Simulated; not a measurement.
# Be5Sn2Cl2: a trial structure relaxed, part 3 of 3

The task: take a trial cell of Be5Sn2Cl2 to zero force and stress.

DFT PBE, scalar-relativistic, plane waves, PAW. The steps go on from the part before.

### Step 5. Final relaxation

The end of the coarse run is made exact in the group found at a tolerance of 0.06 Å and reduced to its primitive cell.

Contents of input.yaml:

```yaml
crystal:
  lattice:
    - [4.7068856207, 0.0, 0.0]
    - [0.0, 4.7068856207, 0.0]
    - [0.0, 0.0, 6.6600640112]
  atoms:
    - { symbol: Be, position: [0.0, 0.5, 0.8175416995] }
    - { symbol: Be, position: [0.0, 0.5, 0.1824583005] }
    - { symbol: Be, position: [0.5, 0.5, 0.5] }
    - { symbol: Be, position: [0.5, 0.0, 0.8175416995] }
    - { symbol: Be, position: [0.5, 0.0, 0.1824583005] }
    - { symbol: Sn, position: [0.0, 0.0, 0.0] }
    - { symbol: Sn, position: [0.0, 0.0, 0.5] }
    - { symbol: Cl, position: [0.5, 0.5, 0.7869243329] }
    - { symbol: Cl, position: [0.5, 0.5, 0.2130756671] }
basis:
  ecutwfc: 420
kpoints:
  mp_grid: { grid: [8, 8, 6] }
hamiltonian:
  xc: pbe
scf:
  occupations: { method: gaussian, width: 0.1 }
output:
  forces: true
  stress: true
  eigenvalues: true
relax:
  adjacent_minimum: "off"
  f_tol: 0.01
  max_steps: 80
  cell: { stress_tol: 0.05 }
```

On the command line:

```
dft run input.yaml --threads 1 --pin off --max-ram 2560MiB --backend cpu --events-out ev --progress --plain --runs-dir out
```

The log of the run:

```text
Warning: RAYON_NUM_THREADS=1 ignored (pool sized by the plan → 1); use --threads N
Engine: dft, x86_64-unknown-linux-gnu
Pseudopotentials: kind: paw
Pseudopotential: Be, paw, valence charge 2, recommended cutoff 420 eV (normal), Be.paw
Pseudopotential: Sn, paw, valence charge 14, recommended cutoff 420 eV (normal), Sn.paw
Pseudopotential: Cl, paw, valence charge 7, recommended cutoff 420 eV (normal), Cl.paw
Functional definition: PBE
  parameter kappa = 0.804
  parameter beta = 0.06672455060314922
  exchange = pbe_x(kappa = kappa, mu = beta*pi^2/3)
  correlation = pbe_c(beta = beta)
Crystal: 9 atoms, lattice volume = 147.552 Å³
Basis set: ecut = 420 eV, 2887 PW (Γ), exchange–correlation on 64×64×90 points (8 copies of the dense FFT grid, shifted against one another)
Bands: 35, of which v1, the nominal top of the filled ones, is band 26 counted from 1 (25 counted from 0)
Symmetry: 16 space group operations
Space group: P4/mmm (ITA 123), of the structure as read, at distance tolerance 5.3e-5 Å
k-points: 60 of 384
Non-local potential: Be, projectors of the file, l = 0: 2, l = 1: 2, l = 2: 1
Non-local potential: Sn, projectors of the file, l = 0: 2, l = 1: 2, l = 2: 2, l = 3: 2
Non-local potential: Cl, projectors of the file, l = 0: 2, l = 1: 2, l = 2: 2
PAW form: soft (Blöchl's): semilocal exchange-correlation on the pseudo side does not see the compensation charge
PAW one-centre angular grid: Be, 110 points (default); XC on 64 Gauss nodes
PAW one-centre angular grid: Sn, 590 points (default); XC on 64 Gauss nodes
PAW one-centre angular grid: Cl, 110 points (default); XC on 64 Gauss nodes
Initial density: superposition of atomic densities (neutral atoms: chi_scale 0, normalization atom), corrected by the library's trained network
Initial wavefunctions: pseudopotential atomic-orbital guess
Functional: x = pbe(κ = 0.804, μ = 0.2195149727645171), c = pbe(β = 0.06672455060314922)
SCF iter   1: F=—  HF=-14666.361020 eV  |F-HF|=—  |Δ(HF+E_count)|=         —  Δρ=5.34e-3  dr2=1.05e-1  ethr=1.77e-3  ⟨swp⟩=10.9  Hψ=12462  notcnv=0
preconditioner: auto → Kerker (q_TF=auto, 2.293 Å⁻¹)  [metal: Δε(μ)=0.032 eV  Ē_g=14.869 eV  σ=0.100 eV  W_gap=0.18  n_scr=28 (ndim 8)  ℏωp=22.0 eV  f_vac=0.000  D(μ)=3.51/eV (n_scr^D=20)]
SCF iter   2: F=—  HF=-14666.342953 eV  |F-HF|=—  |Δ(HF+E_count)|=   1.81e-2  Δρ=3.14e-3  dr2=3.81e-2  ethr=2.03e-4  ⟨swp⟩=1.0  Hψ=2580  notcnv=0  defer=2
SCF iter   3: F=—  HF=-14666.334433 eV  |F-HF|=—  |Δ(HF+E_count)|=   8.52e-3  Δρ=6.69e-4  dr2=1.33e-3  ethr=7.34e-5  ⟨swp⟩=2.0  Hψ=2324  notcnv=0  defer=2
SCF iter   4: F=—  HF=-14666.334184 eV  |F-HF|=—  |Δ(HF+E_count)|=   2.49e-4  Δρ=2.51e-4  dr2=2.00e-4  ethr=2.56e-6  ⟨swp⟩=2.4  Hψ=3493  notcnv=0  defer=2
SCF iter   5: F=—  HF=-14666.334153 eV  |F-HF|=—  |Δ(HF+E_count)|=   3.09e-5  Δρ=7.24e-5  dr2=1.86e-5  ethr=3.85e-7  ⟨swp⟩=2.2  Hψ=2353  notcnv=0  defer=2
SCF iter   6: F=—  HF=-14666.334340 eV  |F-HF|=—  |Δ(HF+E_count)|=   1.88e-4  Δρ=2.13e-5  dr2=1.33e-6  ethr=3.57e-8  ⟨swp⟩=2.0  Hψ=2754  notcnv=0  defer=14
SCF iter   7: F=-14666.334340 eV  HF=-14666.334340 eV  |F-HF|=5.84e-8  |Δ(HF+E_count)|=   1.31e-7  Δρ=7.31e-6  dr2=7.78e-8  ethr=1.92e-10  ⟨swp⟩=9.6  Hψ=10793  notcnv=0
SCF 1 converged in 7 iterations: F = -14666.334340 eV  dr2 = 7.78e-8
relax step   1: F+E_penalty+E_count = -14666.33434030 eV  Δ(F+E_penalty+E_count) = +0.000e0 eV  max|allowed force component| = 1.655e-1 eV/Å  Δτ_max = 0.0000 Å  P = +0.154 GPa  Ω = 147.552 Å³  (7 SCF iters, dr2 threshold 1.00e-7 eV, accepted)
Crystal: 9 atoms, lattice volume = 147.677 Å³
Basis set: ecut = 420 eV, 2893 PW (Γ), exchange–correlation on 64×64×90 points (8 copies of the dense FFT grid, shifted against one another)
Initial density: handed on by an earlier stage of this run
Initial wavefunctions: those handed on with the density
iter 1 solved again at ethr=2.48e-5 eV; its pass at ethr=3.10e-3 eV (dr2=1.29e-2 eV) is discarded
SCF iter   1: F=—  HF=-14666.367554 eV  |F-HF|=—  |Δ(HF+E_count)|=         —  Δρ=2.59e-3  dr2=1.32e-2  ethr=2.48e-5  ⟨swp⟩=1.4  Hψ=11457  notcnv=0
preconditioner: auto → Kerker (q_TF=auto, 2.293 Å⁻¹)  [metal: Δε(μ)=0.053 eV  Ē_g=14.782 eV  σ=0.100 eV  W_gap=0.29  n_scr=28 (ndim 8)  ℏωp=22.0 eV  f_vac=0.000  D(μ)=2.46/eV (n_scr^D=14)]
SCF iter   2: F=—  HF=-14666.365030 eV  |F-HF|=—  |Δ(HF+E_count)|=   2.52e-3  Δρ=1.57e-3  dr2=4.98e-3  ethr=2.48e-5  ⟨swp⟩=1.0  Hψ=2100  notcnv=0
SCF iter   3: F=—  HF=-14666.363637 eV  |F-HF|=—  |Δ(HF+E_count)|=   1.39e-3  Δρ=1.60e-4  dr2=3.02e-5  ethr=9.58e-6  ⟨swp⟩=2.1  Hψ=2827  notcnv=0
SCF iter   4: F=—  HF=-14666.364033 eV  |F-HF|=—  |Δ(HF+E_count)|=   3.96e-4  Δρ=3.63e-5  dr2=3.15e-6  ethr=5.81e-8  ⟨swp⟩=2.0  Hψ=3058  notcnv=0
SCF iter   5: F=-14666.364033 eV  HF=-14666.364033 eV  |F-HF|=9.90e-8  |Δ(HF+E_count)|=   1.69e-7  Δρ=1.11e-5  dr2=2.55e-7  ethr=1.73e-9  ⟨swp⟩=7.7  Hψ=9209  notcnv=0
the search or the solves at the SCF's close seem to have found levels that the self-consistency loop had missed (the run counts 2). By its estimate they hold under 1e-12 electrons; where the run keeps them, the occupations were computed again with them
SCF 2 converged in 5 iterations: F = -14666.364033 eV  dr2 = 2.55e-7
relax step   2: F+E_penalty+E_count = -14666.36403338 eV  Δ(F+E_penalty+E_count) = -2.969e-2 eV  max|allowed force component| = 2.976e-1 eV/Å  Δτ_max = 0.0345 Å  P = +0.572 GPa  Ω = 147.677 Å³  energy of the carried Pulay correction = -1.708e-5 eV  (5 SCF iters, dr2 threshold 9.00e-7 eV, accepted)
Crystal: 9 atoms, lattice volume = 150.090 Å³
Basis set: ecut = 420 eV, 2935 PW (Γ), exchange–correlation on 64×64×90 points (8 copies of the dense FFT grid, shifted against one another)
iter 1 solved again at ethr=1.36e-5 eV; its pass at ethr=3.10e-3 eV (dr2=7.09e-3 eV) is discarded
SCF iter   1: F=—  HF=-14666.374171 eV  |F-HF|=—  |Δ(HF+E_count)|=         —  Δρ=1.26e-3  dr2=6.52e-3  ethr=1.36e-5  ⟨swp⟩=1.9  Hψ=10449  notcnv=0
preconditioner: auto → Kerker (q_TF=auto, 2.286 Å⁻¹)  [metal: Δε(μ)=0.024 eV  Ē_g=14.739 eV  σ=0.100 eV  W_gap=0.13  n_scr=28 (ndim 8)  ℏωp=21.9 eV  f_vac=0.000  D(μ)=2.35/eV (n_scr^D=14)]
SCF iter   2: F=—  HF=-14666.372909 eV  |F-HF|=—  |Δ(HF+E_count)|=   1.26e-3  Δρ=7.36e-4  dr2=2.55e-3  ethr=1.25e-5  ⟨swp⟩=1.4  Hψ=2121  notcnv=0
SCF iter   3: F=—  HF=-14666.372207 eV  |F-HF|=—  |Δ(HF+E_count)|=   7.02e-4  Δρ=2.11e-4  dr2=1.53e-4  ethr=4.90e-6  ⟨swp⟩=2.0  Hψ=2856  notcnv=0
SCF iter   4: F=—  HF=-14666.372650 eV  |F-HF|=—  |Δ(HF+E_count)|=   4.42e-4  Δρ=5.18e-5  dr2=8.83e-6  ethr=2.95e-7  ⟨swp⟩=2.0  Hψ=2865  notcnv=0
SCF iter   5: F=—  HF=-14666.372649 eV  |F-HF|=—  |Δ(HF+E_count)|=   5.99e-7  Δρ=1.84e-5  dr2=1.33e-6  ethr=1.70e-8  ⟨swp⟩=2.1  Hψ=3519  notcnv=0
SCF iter   6: F=-14666.372649 eV  HF=-14666.372649 eV  |F-HF|=6.46e-8  |Δ(HF+E_count)|=   1.44e-7  Δρ=5.88e-6  dr2=9.80e-8  ethr=1.73e-9  ⟨swp⟩=6.5  Hψ=8385  notcnv=0
SCF 3 converged in 6 iterations: F = -14666.372649 eV  dr2 = 9.80e-8
relax step   3: F+E_penalty+E_count = -14666.37264872 eV  Δ(F+E_penalty+E_count) = -8.615e-3 eV  max|allowed force component| = 6.828e-2 eV/Å  Δτ_max = 0.0166 Å  P = -0.190 GPa  Ω = 150.090 Å³  energy of the carried Pulay correction = -3.455e-4 eV  (6 SCF iters, dr2 threshold 9.00e-7 eV, accepted)
Crystal: 9 atoms, lattice volume = 149.804 Å³
Basis set: ecut = 420 eV, 2933 PW (Γ), exchange–correlation on 64×64×90 points (8 copies of the dense FFT grid, shifted against one another)
iter 1 solved again at ethr=6.15e-7 eV; its pass at ethr=3.10e-3 eV (dr2=3.20e-4 eV) is discarded
SCF iter   1: F=—  HF=-14666.372819 eV  |F-HF|=—  |Δ(HF+E_count)|=         —  Δρ=2.94e-4  dr2=3.20e-4  ethr=6.15e-7  ⟨swp⟩=2.1  Hψ=9401  notcnv=0
preconditioner: auto → Kerker (q_TF=auto, 2.287 Å⁻¹)  [metal: Δε(μ)=0.030 eV  Ē_g=14.752 eV  σ=0.100 eV  W_gap=0.17  n_scr=28 (ndim 8)  ℏωp=21.9 eV  f_vac=0.000  D(μ)=2.41/eV (n_scr^D=14)]
SCF iter   2: F=—  HF=-14666.372768 eV  |F-HF|=—  |Δ(HF+E_count)|=   5.09e-5  Δρ=1.74e-4  dr2=1.34e-4  ethr=6.15e-7  ⟨swp⟩=1.0  Hψ=2100  notcnv=0
SCF iter   3: F=—  HF=-14666.373186 eV  |F-HF|=—  |Δ(HF+E_count)|=   4.18e-4  Δρ=2.70e-5  dr2=3.62e-6  ethr=2.57e-7  ⟨swp⟩=2.0  Hψ=2582  notcnv=0
SCF iter   4: F=-14666.373185 eV  HF=-14666.373185 eV  |F-HF|=1.49e-7  |Δ(HF+E_count)|=   6.02e-7  Δρ=1.02e-5  dr2=2.88e-7  ethr=5.60e-10  ⟨swp⟩=5.4  Hψ=9593  notcnv=0
SCF 4 converged in 4 iterations: F = -14666.373185 eV  dr2 = 2.88e-7
relax step   4: F+E_penalty+E_count = -14666.37318522 eV  Δ(F+E_penalty+E_count) = -5.365e-4 eV  max|allowed force component| = 3.339e-3 eV/Å  Δτ_max = 0.0028 Å  P = -0.011 GPa  Ω = 149.804 Å³  energy of the carried Pulay correction = -3.068e-4 eV  (4 SCF iters, dr2 threshold 2.91e-7 eV, accepted)
Initial wavefunctions: pseudopotential atomic-orbital guess (no wavefunctions were taken with the density)
iter 1 solved again at ethr=1.28e-6 eV; its pass at ethr=3.10e-3 eV (dr2=6.64e-4 eV) is discarded
SCF iter   1: F=—  HF=-14666.373063 eV  |F-HF|=—  |Δ(HF+E_count)|=         —  Δρ=2.37e-5  dr2=4.99e-7  ethr=1.28e-6  ⟨swp⟩=2.7  Hψ=16361  notcnv=0
eigensolver tolerance schedule: the retry pair's looser diagonalisation over-reported the residual by 1328.97 of it (diagonalisation noise at 1.21 of the residual, at the tolerance the schedule requests for it); recorded, not acted on — ethr = c·dr2/N_el stays at c = 1.0e-1
preconditioner: auto → Kerker (q_TF=auto, 2.287 Å⁻¹)  [metal: Δε(μ)=0.031 eV  Ē_g=14.752 eV  σ=0.100 eV  W_gap=0.17  n_scr=28 (ndim 8)  ℏωp=21.9 eV  f_vac=0.000  D(μ)=2.39/eV (n_scr^D=14)]
SCF iter   2: F=—  HF=-14666.373521 eV  |F-HF|=—  |Δ(HF+E_count)|=   4.58e-4  Δρ=1.21e-5  dr2=1.57e-7  ethr=9.60e-10  ⟨swp⟩=2.9  Hψ=4266  notcnv=0
SCF iter   3: F=—  HF=-14666.373521 eV  |F-HF|=—  |Δ(HF+E_count)|=   1.97e-7  Δρ=4.14e-6  dr2=4.70e-8  ethr=3.02e-10  ⟨swp⟩=1.4  Hψ=2389  notcnv=0
SCF iter   4: F=—  HF=-14666.373522 eV  |F-HF|=—  |Δ(HF+E_count)|=   5.26e-9  Δρ=1.23e-6  dr2=3.21e-9  ethr=9.03e-11  ⟨swp⟩=2.0  Hψ=2518  notcnv=0
SCF iter   5: F=—  HF=-14666.373522 eV  |F-HF|=—  |Δ(HF+E_count)|=   1.76e-9  Δρ=1.91e-7  dr2=1.23e-10  ethr=6.18e-12  ⟨swp⟩=2.1  Hψ=2807  notcnv=0
SCF iter   6: F=-14666.373522 eV  HF=-14666.373522 eV  |F-HF|=1.46e-11  |Δ(HF+E_count)|=    0.00e0  Δρ=6.35e-8  dr2=8.11e-12  ethr=1.00e-12  ⟨swp⟩=5.6  Hψ=7235  notcnv=0
SCF 5 converged in 6 iterations: F = -14666.373522 eV  dr2 = 8.11e-12
relax step   5: F+E_penalty+E_count = -14666.37352151 eV  Δ(F+E_penalty+E_count) = -3.363e-4 eV  max|allowed force component| = 3.109e-3 eV/Å  Δτ_max = 0.0000 Å  P = -0.010 GPa  Ω = 149.804 Å³  stress off target by 2.64e-2 GPa  SCF on the basis re-selected at this cell (its energy is not comparable with the rows above)  (6 SCF iters)
basis re-selected at this cell: Δ(F+E_penalty+E_count) = -3.363e-4 eV, ΔP = +0.001 GPa vs the last step (what re-selecting the basis moved, of the pressure what is left beyond the Pulay correction that the steps carried, after the strain that the cell walked since its last selection, with what the two solves' SCF thresholds leave and, on support functions, any second-order correction that the steps lacked; it is no measure of the basis error at this ecutwfc). This SCF's stress stands 2.64e-2 GPa from its target on what of the cell is left free (relax.cell.stress_tol is 5.00e-2 GPa) and its largest allowed force component is 3.11e-3 eV/Å (relax.f_tol is 1.00e-2 eV/Å): within both
SCF converged after 6 iterations
Free energy (F): -14666.373522 eV
Harris-Foulkes:  -14666.373522 eV  (|F-HF|=1.46e-11)
Internal energy: -14666.361562 eV  (E = F + TS)
E sigma→0 (E₀):  -14666.367542 eV
Entropy (-TS):   -0.011960 eV (-1.329 meV/atom)
Fermi energy:    8.485490 eV
--- Per-component energies (eV) ---
  E_band       = -216.517848
  E_kinetic    = 784.322041
  E_local      = -2647.107052  (includes V_loc(G=0)·N_el)
  E_nonlocal   = 16.376868
  E_hartree    = 1438.060423
  E_xc         = -1070.245507
  E_vxc        = -530.578368  (∫ρ·V_xc dr)
  E_paw        = -9891.116085  (= ΣΔE_a)
  E_vpaw       = -715.652439  (= ΣTr[D̂ρ^β])
  E_aug_tail   = 0.000178  (compensation charges beyond the density's cutoff)
  E_ewald      = -3296.652427
  E_smearing   = -0.011960  (= −TS)
  E_closure    = 0.000000  (closes the sum)
  Σ components = -14666.373522   (vs F -14666.373522, Δ=0.00e0)
--- Forces (eV/Å), atoms counted from 1 ---
  atom   1  Be     0.00000000     0.00000000     0.00154108
  atom   2  Be    -0.00000000     0.00000000    -0.00154108
  atom   3  Be    -0.00000000    -0.00000000    -0.00000000
  atom   4  Be    -0.00000000     0.00000000     0.00154108
  atom   5  Be     0.00000000     0.00000000    -0.00154108
  atom   6  Sn     0.00000000     0.00000000     0.00000000
  atom   7  Sn     0.00000000     0.00000000     0.00000000
  atom   8  Cl     0.00000000     0.00000000    -0.00310940
  atom   9  Cl    -0.00000000     0.00000000     0.00310940
  max |Σ_I F_I| component: 4.34e-19 eV/Å
--- Stress (GPa, compression-positive) ---
       -0.001447      -0.000000      -0.000000
       -0.000000      -0.001447      -0.000000
       -0.000000      -0.000000      -0.026398
  P = ⅓ Tr σ = -0.0098 GPa (-0.098 kbar)
--- Band table (eV; the first three rows and the last of 60) ---
  k-point 0: bands = ["-13.0270", "-13.0050", "-13.0050", "-12.9830", "-12.9437", "-12.7406", "-12.7406", "-12.7406", "-12.6761", "-12.6705", "-10.8396", "-10.2702", "-1.3296", "-0.7178", "0.2025", "0.2025", "1.2393", "1.2393", "1.7050", "2.5405", "3.8586", "5.4939", "6.2864", "6.2864", "7.8616", "7.8616", "8.5211", "8.6732", "8.9675", "10.5779", "10.7798", "10.7798", "10.9545", "11.9297", "12.3202"]
  k-point 1: bands = ["-13.0196", "-13.0039", "-13.0039", "-12.9830", "-12.9437", "-12.7482", "-12.7417", "-12.7417", "-12.6762", "-12.6705", "-10.8381", "-10.2726", "-1.3157", "-0.6122", "0.2443", "0.2443", "1.1736", "1.1736", "1.5046", "2.1319", "4.5714", "5.5193", "6.3279", "6.3279", "7.9123", "7.9123", "8.0060", "9.0995", "9.2842", "10.0019", "10.5995", "10.5995", "10.7598", "12.1264", "12.5629"]
  k-point 2: bands = ["-13.0033", "-13.0018", "-13.0018", "-12.9830", "-12.9436", "-12.7648", "-12.7441", "-12.7441", "-12.6762", "-12.6706", "-10.8351", "-10.2775", "-1.2892", "-0.2966", "0.3495", "0.3495", "0.8794", "1.0219", "1.0219", "1.8530", "5.5752", "5.8307", "6.4192", "6.4192", "7.5996", "7.9724", "7.9724", "8.6973", "9.4463", "9.9211", "10.4464", "10.5314", "10.5314", "12.6458", "12.7351"]
  k-point 59: bands = ["-13.0002", "-13.0002", "-12.9887", "-12.9727", "-12.9531", "-12.7719", "-12.7466", "-12.7466", "-12.6805", "-12.6640", "-10.7917", "-10.2518", "-0.4273", "-0.1971", "-0.1971", "-0.0404", "0.5187", "0.5187", "1.2358", "1.3283", "5.1121", "5.1121", "6.3931", "6.3931", "7.4515", "8.9846", "9.6407", "9.7234", "9.7234", "10.1934", "10.4648", "10.7749", "10.7749", "11.7062", "11.8312"]
--- Relaxed structure (4 steps of the walk, 4 accepted, 1 SCFs on fresh bases) ---
  F+E_penalty+E_count = -14666.37352151 eV   max|allowed force component| = 3.109e-3 eV/Å   (the final SCF, on the basis selected at the relaxed cell)
  cell:  # Å, volume = 149.8042 Å³
    - [4.77089591592086, 3.002135441207016e-34, 0.0]
    - [3.002135441207016e-34, 4.77089591592086, 0.0]
    - [0.0, 0.0, 6.581489816968575]
  atoms:
    - { symbol: Be, position: [1.0122766557952622e-35, 0.49999999999999994, 0.8231931253805049] }
    - { symbol: Be, position: [6.526520543943138e-36, 0.49999999999999994, 0.17680687461949512] }
    - { symbol: Be, position: [0.49999999999999994, 0.49999999999999994, 0.5] }
    - { symbol: Be, position: [0.49999999999999994, -1.1987486713364946e-36, 0.8231931253805049] }
    - { symbol: Be, position: [0.49999999999999994, 1.3585818275146932e-36, 0.17680687461949512] }
    - { symbol: Sn, position: [-2.264303045857824e-37, 2.7970802331184887e-37, 2.966423879353565e-19] }
    - { symbol: Sn, position: [-1.1135043213747889e-35, 5.594160466236977e-37, 0.5] }
    - { symbol: Cl, position: [0.49999999999999994, 0.49999999999999994, 0.7881809496730479] }
    - { symbol: Cl, position: [0.49999999999999994, 0.49999999999999994, 0.21181905032695206] }
```

Run time: 64 s. Hardware: 1 thread of Intel Xeon Platinum 8488C (Sapphire Rapids), shared host; peak memory 0.61 GiB.

Step by step:

```csv
step,E - E(step 1) (eV/cell),largest force component (eV/Å),pressure (GPa),volume (Å³)
1,0.0000,0.1655,0.15,147.55
2,-0.0297,0.2976,0.57,147.68
3,-0.0383,0.0683,-0.19,150.09
4,-0.0388,0.0033,-0.01,149.80
5,-0.0392,0.0031,-0.01,149.80
```

Step 1 is the start. Step 5 repeats the geometry before it on a plane-wave basis chosen anew for that cell, so its energy need not be comparable with the rows above.

|  | before | after | change |
| --- | --- | --- | --- |
| a (Å) | 4.707 | 4.771 | +1.4 % |
| b (Å) | 4.707 | 4.771 | +1.4 % |
| c (Å) | 6.660 | 6.581 | -1.2 % |
| volume (Å³/atom) | 16.39 | 16.64 | +1.5 % |
| shortest distance (Å) | 1.911 | 1.897 | -0.7 % |
| space group (0.01 Å) | P4/mmm | P4/mmm | same |

Forces and stress were held to the start's 16 operations: a distortion of lower symmetry was not tested.

### Step 6. Outcome

The summary covers parts 1 to 3. Changes of volume or cell count from the first structure of part 1.

```
                                                                       quantity                                                                      value
                                         symmetry at the end (tolerance 0.05 Å)                                               space group P4/mmm (No. 123)
                                                              conventional cell  a = 4.771 Å, b = 4.771 Å, c = 6.581 Å, α = 90.00°, β = 90.00°, γ = 90.00°
                                                                         volume                                                              16.64 Å³/atom
energy over the elements (uncorrected; H, N, O, F and Cl as molecules), grey Sn                                                              +0.53 eV/atom
                                                                gap on the mesh                                                               none (metal)
```

In words: The space group P4/mmm (No. 123) is kept, and the volume per atom grows by 16.4 % from the first guess. The formation energy is positive, so the separate elements lie lower. No finished test with a distortion of lower symmetry is shown, so the end may be a saddle point.
